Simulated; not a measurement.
# CH₅Al₂N: one molecule under many settings

How do the results and run time of CH₅Al₂N respond when the settings are drawn wide?

The runs use an electronic-structure code, Gaussian basis; the settings change from run to run.

## (1) The relaxed structure

An earlier PBE0-D4 in a triple-zeta def2 set relaxation fixed the geometry.

SMILES `[AlH2][N]1[CH2][AlH]1`, 9 atoms, charge 0, spin multiplicity 1.

Atoms are counted from 1 here; the program's logs count them from 0.

Bond lengths: Al1–N2 1.768 Å, Al1–H5 1.587 Å, Al1–H6 1.589 Å, N2–C3 1.532 Å, N2–Al4 1.758 Å, C3–Al4 1.898 Å, C3–H7 1.090 Å, C3–H8 1.090 Å, Al4–H9 1.569 Å. Angles: N2–Al1–H5 117.3°, N2–Al1–H6 120.3°, H5–Al1–H6 122.4°, Al1–N2–C3 131.5°, Al1–N2–Al4 158.4°, C3–N2–Al4 70.1°, N2–C3–Al4 60.5°, N2–C3–H7 114.4°, N2–C3–H8 114.3°, Al4–C3–H7 123.1°, Al4–C3–H8 123.1°, H7–C3–H8 110.5°, N2–Al4–C3 49.4°, N2–Al4–H9 144.7°, C3–Al4–H9 165.9°.

Geometry (Å):

```
Al   -0.1838    1.2342   -1.3130
N    -0.2104    0.0565    0.0056
C     0.8920   -0.8244    0.6023
Al   -0.8647   -0.9159    1.3156
H    -1.5464    1.9713   -1.6593
H     1.1640    1.5235   -2.1025
H     1.2944   -1.5687   -0.0855
H     1.7005   -0.2706    1.0803
H    -2.1572   -1.2521    2.1394
```

## (2) r2SCAN0/6-31G

Set apart from the defaults: atoms shaken by 0.03 Å, density fitting with cc-pVTZ-jkfit, a point charge of 1.00 e beside it, D3(BJ) with three-body dispersion.

Input file in.yaml:

```yaml
crystal:
  periodic: [false, false, false]
  atoms:
    - {symbol: Al, position_ang: [-0.242138, 1.215076, -1.347056]}
    - {symbol: N, position_ang: [-0.223070, 0.112127, 0.026667]}
    - {symbol: C, position_ang: [0.859646, -0.851967, 0.598394]}
    - {symbol: Al, position_ang: [-0.919343, -0.940796, 1.315218]}
    - {symbol: H, position_ang: [-1.508593, 1.931519, -1.674802]}
    - {symbol: H, position_ang: [1.157281, 1.518482, -2.145425]}
    - {symbol: H, position_ang: [1.303188, -1.566985, -0.084937]}
    - {symbol: H, position_ang: [1.668495, -0.219270, 1.140989]}
    - {symbol: H, position_ang: [-2.119009, -1.262957, 2.112487]}
basis:
  gaussian: {orbitals: 6-31G, fitting: {mean_field: cc-pVTZ-jkfit}, point_charges: [{charge: 1.00, position_ang: [5.052, -0.564, 0.466]}]}
hamiltonian: {xc: {name: r2SCAN0}, dispersion: d3bjatm}
```

On the command line:

```
$ dft run in.yaml --threads 2 --pin off --events-out ev --progress --plain --max-ram 4352MiB
```

The log of the run:

```text
Functional definition: r2SCAN0
  name "r2SCAN0"
  cite "Bursch, Neugebauer, Ehlert & Grimme, J. Chem. Phys. 156, 134105 (2022) doi:10.1063/5.0086040"
  cite "Furness, Kaplan, Ning, Perdew & Sun, J. Phys. Chem. Lett. 11, 8208 (2020) doi:10.1021/acs.jpclett.0c02405"
  cite "Furness, Kaplan, Ning, Perdew & Sun, J. Phys. Chem. Lett. 11, 9248 (2020) doi:10.1021/acs.jpclett.0c03077"
  parent r2scan
  parameter a = 0.25
  parameter k0 = 0.174
  parameter k1 = 0.065
  parameter a1 = 4.9479
  exchange = (1 - a)*r2scan_x(k0 = k0, k1 = k1, a1 = a1) + a*exact_x
  correlation = r2scan_c
550 factors; integrals over basis functions are off by at most 1.4e-3 eV
mean field evaluation 1: about -15786.3608 eV, gradient 5.9e1 eV
mean field evaluation 2: about -15750.7893 eV, gradient 1.2e2 eV
mean field evaluation 4: about -15794.8225 eV, gradient 8.1e0 eV
mean field evaluation 8: about -15794.9877 eV, gradient 2.2e-2 eV
mean field -15794.98773557 eV, -580.4550930551 hartree, gradient 5.3e-6 eV, S^2 0.000000; 0 other end points of the search recorded, 0 dependent functions left out
reference -15794.98774911 eV, -580.4550935526 hartree; 22, 22 occupied and 32, 32 virtual orbitals, 550 factors
Total energy: -15795.04423813 eV, -580.4571694857 hartree
```

It took 1.6 s on 2 threads of Arm Neoverse V2, shared host.

## (3) rPW86-PBE/aug-cc-pVTZ

Input file in.yaml:

```yaml
crystal:
  periodic: [false, false, false]
  atoms:
    - {symbol: Al, position_ang: [-0.183813, 1.234166, -1.312982]}
    - {symbol: N, position_ang: [-0.210376, 0.056453, 0.005575]}
    - {symbol: C, position_ang: [0.891954, -0.824392, 0.602291]}
    - {symbol: Al, position_ang: [-0.864654, -0.915912, 1.315566]}
    - {symbol: H, position_ang: [-1.546388, 1.971279, -1.659315]}
    - {symbol: H, position_ang: [1.164024, 1.523541, -2.102472]}
    - {symbol: H, position_ang: [1.294396, -1.568707, -0.085508]}
    - {symbol: H, position_ang: [1.700532, -0.270595, 1.080346]}
    - {symbol: H, position_ang: [-2.157174, -1.252133, 2.139399]}
basis:
  gaussian: {orbitals: aug-cc-pVTZ}
hamiltonian: {xc: {name: rPW86-PBE}}
output: {forces: true}
```

Launched as before.

The log of the run (excerpt; [...] marks lines left out):

```text
Functional definition: rPW86-PBE
  name "rPW86-PBE"
  cite "Murray, Lee & Langreth, J. Chem. Theory Comput. 5, 2754 (2009) doi:10.1021/ct900365q"
  cite "Perdew, Burke & Ernzerhof, Phys. Rev. Lett. 77, 3865 (1996) doi:10.1103/PhysRevLett.77.3865"
  parent pbe
[...]
1426 factors; their error is unknown
[...]
mean field -15823.40391068 eV, -581.4993682290 hartree, gradient 2.0e-5 eV, S^2 0.000000; 0 other end points of the search recorded, 0 dependent functions left out
[...]
reference -15823.40408180 eV, -581.4993745178 hartree; 22, 22 occupied and 285, 285 virtual orbitals, 1426 factors
Total energy: -15823.40408180 eV, -581.4993745178 hartree
Atom 0 at    -0.183813     1.234166    -1.312982 Å, force    -0.014746     0.353810    -0.388199 eV/Å
Atom 1 at    -0.210376     0.056453     0.005575 Å, force    -0.139532     0.241608    -0.221299 eV/Å
Atom 2 at     0.891954    -0.824392     0.602291 Å, force     0.542544    -0.224086     0.061001 eV/Å
Atom 3 at    -0.864654    -0.915912     1.315566 Å, force    -0.468740    -0.357667     0.561223 eV/Å
Atom 4 at    -1.546388     1.971279    -1.659315 Å, force    -0.041142     0.017682    -0.005381 eV/Å
Atom 5 at     1.164024     1.523541    -2.102472 Å, force     0.047594     0.006408    -0.023748 eV/Å
Atom 6 at     1.294396    -1.568707    -0.085508 Å, force     0.043015    -0.068499    -0.037527 eV/Å
Atom 7 at     1.700532    -0.270595     1.080346 Å, force     0.072085     0.024157     0.046760 eV/Å
Atom 8 at    -2.157174    -1.252133     2.139399 Å, force    -0.041079     0.006587     0.007170 eV/Å
Dipole moment:    -0.121622    -0.249532     0.319937 e Å
```

Run time: 18 s. Hardware: 2 threads of Arm Neoverse V2, shared host; peak memory 0.51 GiB.

Largest force 0.814 eV/Å, dipole 2.03 D.

## (4) HSE06/aug-cc-pVDZ

in.yaml, as its differences from that of step 3:

```diff
@@ -13,4 +13,3 @@
 basis:
-  gaussian: {orbitals: aug-cc-pVTZ}
-hamiltonian: {xc: {name: rPW86-PBE}}
-output: {forces: true}
+  gaussian: {orbitals: aug-cc-pVDZ}
+hamiltonian: {xc: {name: HSE06}}
```

Launched as before.

The log of the run (excerpt; [...] marks lines left out):

```text
Functional definition: HSE06
  name "HSE06"
  cite "Heyd, Scuseria & Ernzerhof, J. Chem. Phys. 118, 8207 (2003) doi:10.1063/1.1564060"
  cite "Krukau, Vydrov, Izmaylov & Scuseria, J. Chem. Phys. 125, 224106 (2006) doi:10.1063/1.2404663"
  cite "Heyd & Scuseria, J. Chem. Phys. 120, 7274 (2004) doi:10.1063/1.1668634"
  cite "Ernzerhof & Perdew, J. Chem. Phys. 109, 3313 (1998) doi:10.1063/1.476928"
  cite "Perdew, Burke & Ernzerhof, Phys. Rev. Lett. 77, 3865 (1996) doi:10.1103/PhysRevLett.77.3865"
  parent pbe
[...]
  # The whole range is PBE's own exchange, as in plane waves. The composition of these papers is wPBEh.
[...]
1470 factors; their error is unknown
234 factors; integrals over basis functions are off by at most 1.9e-6 eV
[...]
mean field -15791.49423482 eV, -580.3267092703 hartree, gradient 3.1e-5 eV, S^2 0.000000; 0 other end points of the search recorded, 0 dependent functions left out
reference -15791.49431944 eV, -580.3267123800 hartree; 22, 22 occupied and 123, 123 virtual orbitals, 1470 factors
Total energy: -15791.49431944 eV, -580.3267123800 hartree
```

It took 3.2 s on 2 threads of Arm Neoverse V2, shared host; peak memory 0.29 GiB.

## (5) B97/STO-3G

Set apart from the defaults: density fitting with def2-universal-jkfit.

in.yaml, as its differences from that of step 4:

```diff
@@ -13,3 +13,4 @@
 basis:
-  gaussian: {orbitals: aug-cc-pVDZ}
-hamiltonian: {xc: {name: HSE06}}
+  gaussian: {orbitals: STO-3G, fitting: {mean_field: def2-universal-jkfit}}
+hamiltonian: {xc: {name: B97}}
+output: {forces: true}
```

Same command.

The log of the run (excerpt; [...] marks lines left out):

```text
Functional definition: B97
  name "B97"
  cite "Becke, J. Chem. Phys. 107, 8554 (1997) doi:10.1063/1.475007"
[...]
      + integral(e_c_pw_opposite_spin*poly(b97_u_opposite, cos0, cos1, cos2))
498 factors; integrals over basis functions are off by at most 7.0e-3 eV
[...]
mean field -15607.71678549 eV, -573.5730125765 hartree, gradient 9.9e-6 eV, S^2 0.000000; 0 other end points of the search recorded, 0 dependent functions left out
[...]
reference -15607.71680244 eV, -573.5730131992 hartree; 22, 22 occupied and 11, 11 virtual orbitals, 498 factors
Total energy: -15607.71680244 eV, -573.5730131992 hartree
Atom 0 at    -0.183813     1.234166    -1.312982 Å, force     0.126587     0.659794    -0.777376 eV/Å
Atom 1 at    -0.210376     0.056453     0.005575 Å, force    -1.345583     0.339505     0.090266 eV/Å
Atom 2 at     0.891954    -0.824392     0.602291 Å, force    -1.245877    -0.425086     0.907368 eV/Å
Atom 3 at    -0.864654    -0.915912     1.315566 Å, force     0.145754     0.414144    -0.511908 eV/Å
Atom 4 at    -1.546388     1.971279    -1.659315 Å, force     1.366837    -0.761471     0.372008 eV/Å
Atom 5 at     1.164024     1.523541    -2.102472 Å, force    -1.383699    -0.281949     0.793524 eV/Å
Atom 6 at     1.294396    -1.568707    -0.085508 Å, force     0.446454    -0.429272    -0.355939 eV/Å
Atom 7 at     1.700532    -0.270595     1.080346 Å, force     0.646377     0.209803     0.219750 eV/Å
Atom 8 at    -2.157174    -1.252133     2.139399 Å, force     1.243150     0.274530    -0.737693 eV/Å
Dipole moment:    -0.261443    -0.229349     0.346288 e Å
```

It took 1.7 s on 2 threads of Arm Neoverse V2, shared host.

Largest force 1.620 eV/Å, dipole 2.36 D.

## (6) B2GP-PLYP/def2-mTZVPP

Set apart from the defaults: relativity set to scalar, high accuracy, the search for lower states set to light.

in.yaml, as its differences from that of step 5:

```diff
@@ -13,4 +13,6 @@
 basis:
-  gaussian: {orbitals: STO-3G, fitting: {mean_field: def2-universal-jkfit}}
-hamiltonian: {xc: {name: B97}}
+  gaussian: {orbitals: def2-mTZVPP}
+hamiltonian: {xc: {name: B2GP-PLYP}, pseudopotentials: {relativity: scalar}}
+accuracy: high
+scf: {lower_state_search: light}
 output: {forces: true}
```

The command is unchanged.

The log of the run (excerpt; [...] marks lines left out):

```text
Functional definition: B2GP-PLYP
  name "B2GP-PLYP"
  cite "Karton, Tarnopolsky, Lamère, Schatz & Martin, J. Phys. Chem. A 112, 12868 (2008) doi:10.1021/jp801805p"
  cite "Becke, Phys. Rev. A 38, 3098 (1988) doi:10.1103/PhysRevA.38.3098"
  cite "Lee, Yang & Parr, Phys. Rev. B 37, 785 (1988) doi:10.1103/PhysRevB.37.785"
[...]
2349 factors; integrals over basis functions are off by at most 1.5e-8 eV
[...]
mean field -15807.72410562 eV, -580.9231460214 hartree, gradient 4.1e-8 eV, S^2 0.000000; 0 other end points of the search recorded, 0 dependent functions left out
12 core orbitals not correlated: weight in the atoms' cores, before any rotation towards them, 1.000 or more for the frozen orbitals, at most 0.000 for the correlated occupied ones
reference -15807.72412751 eV, -580.9231468256 hartree; 10, 10 occupied and 90, 90 virtual orbitals, 2349 factors
second order -14.60454656 eV of doubles, -0.00000000 eV of singles
[...]
Total energy: -15812.98176427 eV, -581.1163614128 hartree
Relativity: scalar
Atom 0 at    -0.183813     1.234166    -1.312982 Å, force     0.006694     0.237099    -0.265710 eV/Å
Atom 1 at    -0.210376     0.056453     0.005575 Å, force    -0.120702     0.147355    -0.122931 eV/Å
Atom 2 at     0.891954    -0.824392     0.602291 Å, force     0.542423    -0.256690     0.097269 eV/Å
Atom 3 at    -0.864654    -0.915912     1.315566 Å, force    -0.419013    -0.136953     0.298397 eV/Å
Atom 4 at    -1.546388     1.971279    -1.659315 Å, force     0.168897    -0.081793     0.032252 eV/Å
Atom 5 at     1.164024     1.523541    -2.102472 Å, force    -0.168236    -0.023850     0.084766 eV/Å
Atom 6 at     1.294396    -1.568707    -0.085508 Å, force    -0.061818     0.121157     0.054805 eV/Å
Atom 7 at     1.700532    -0.270595     1.080346 Å, force    -0.111583    -0.038038    -0.086930 eV/Å
Atom 8 at    -2.157174    -1.252133     2.139399 Å, force     0.163338     0.031713    -0.091916 eV/Å
Dipole moment:    -0.132739    -0.245289     0.319129 e Å
```

It took 21 s on 2 threads of Arm Neoverse V2, shared host; peak memory 0.56 GiB.

Largest force 0.608 eV/Å, dipole 2.04 D.

(Continued in part 2 of 2.)
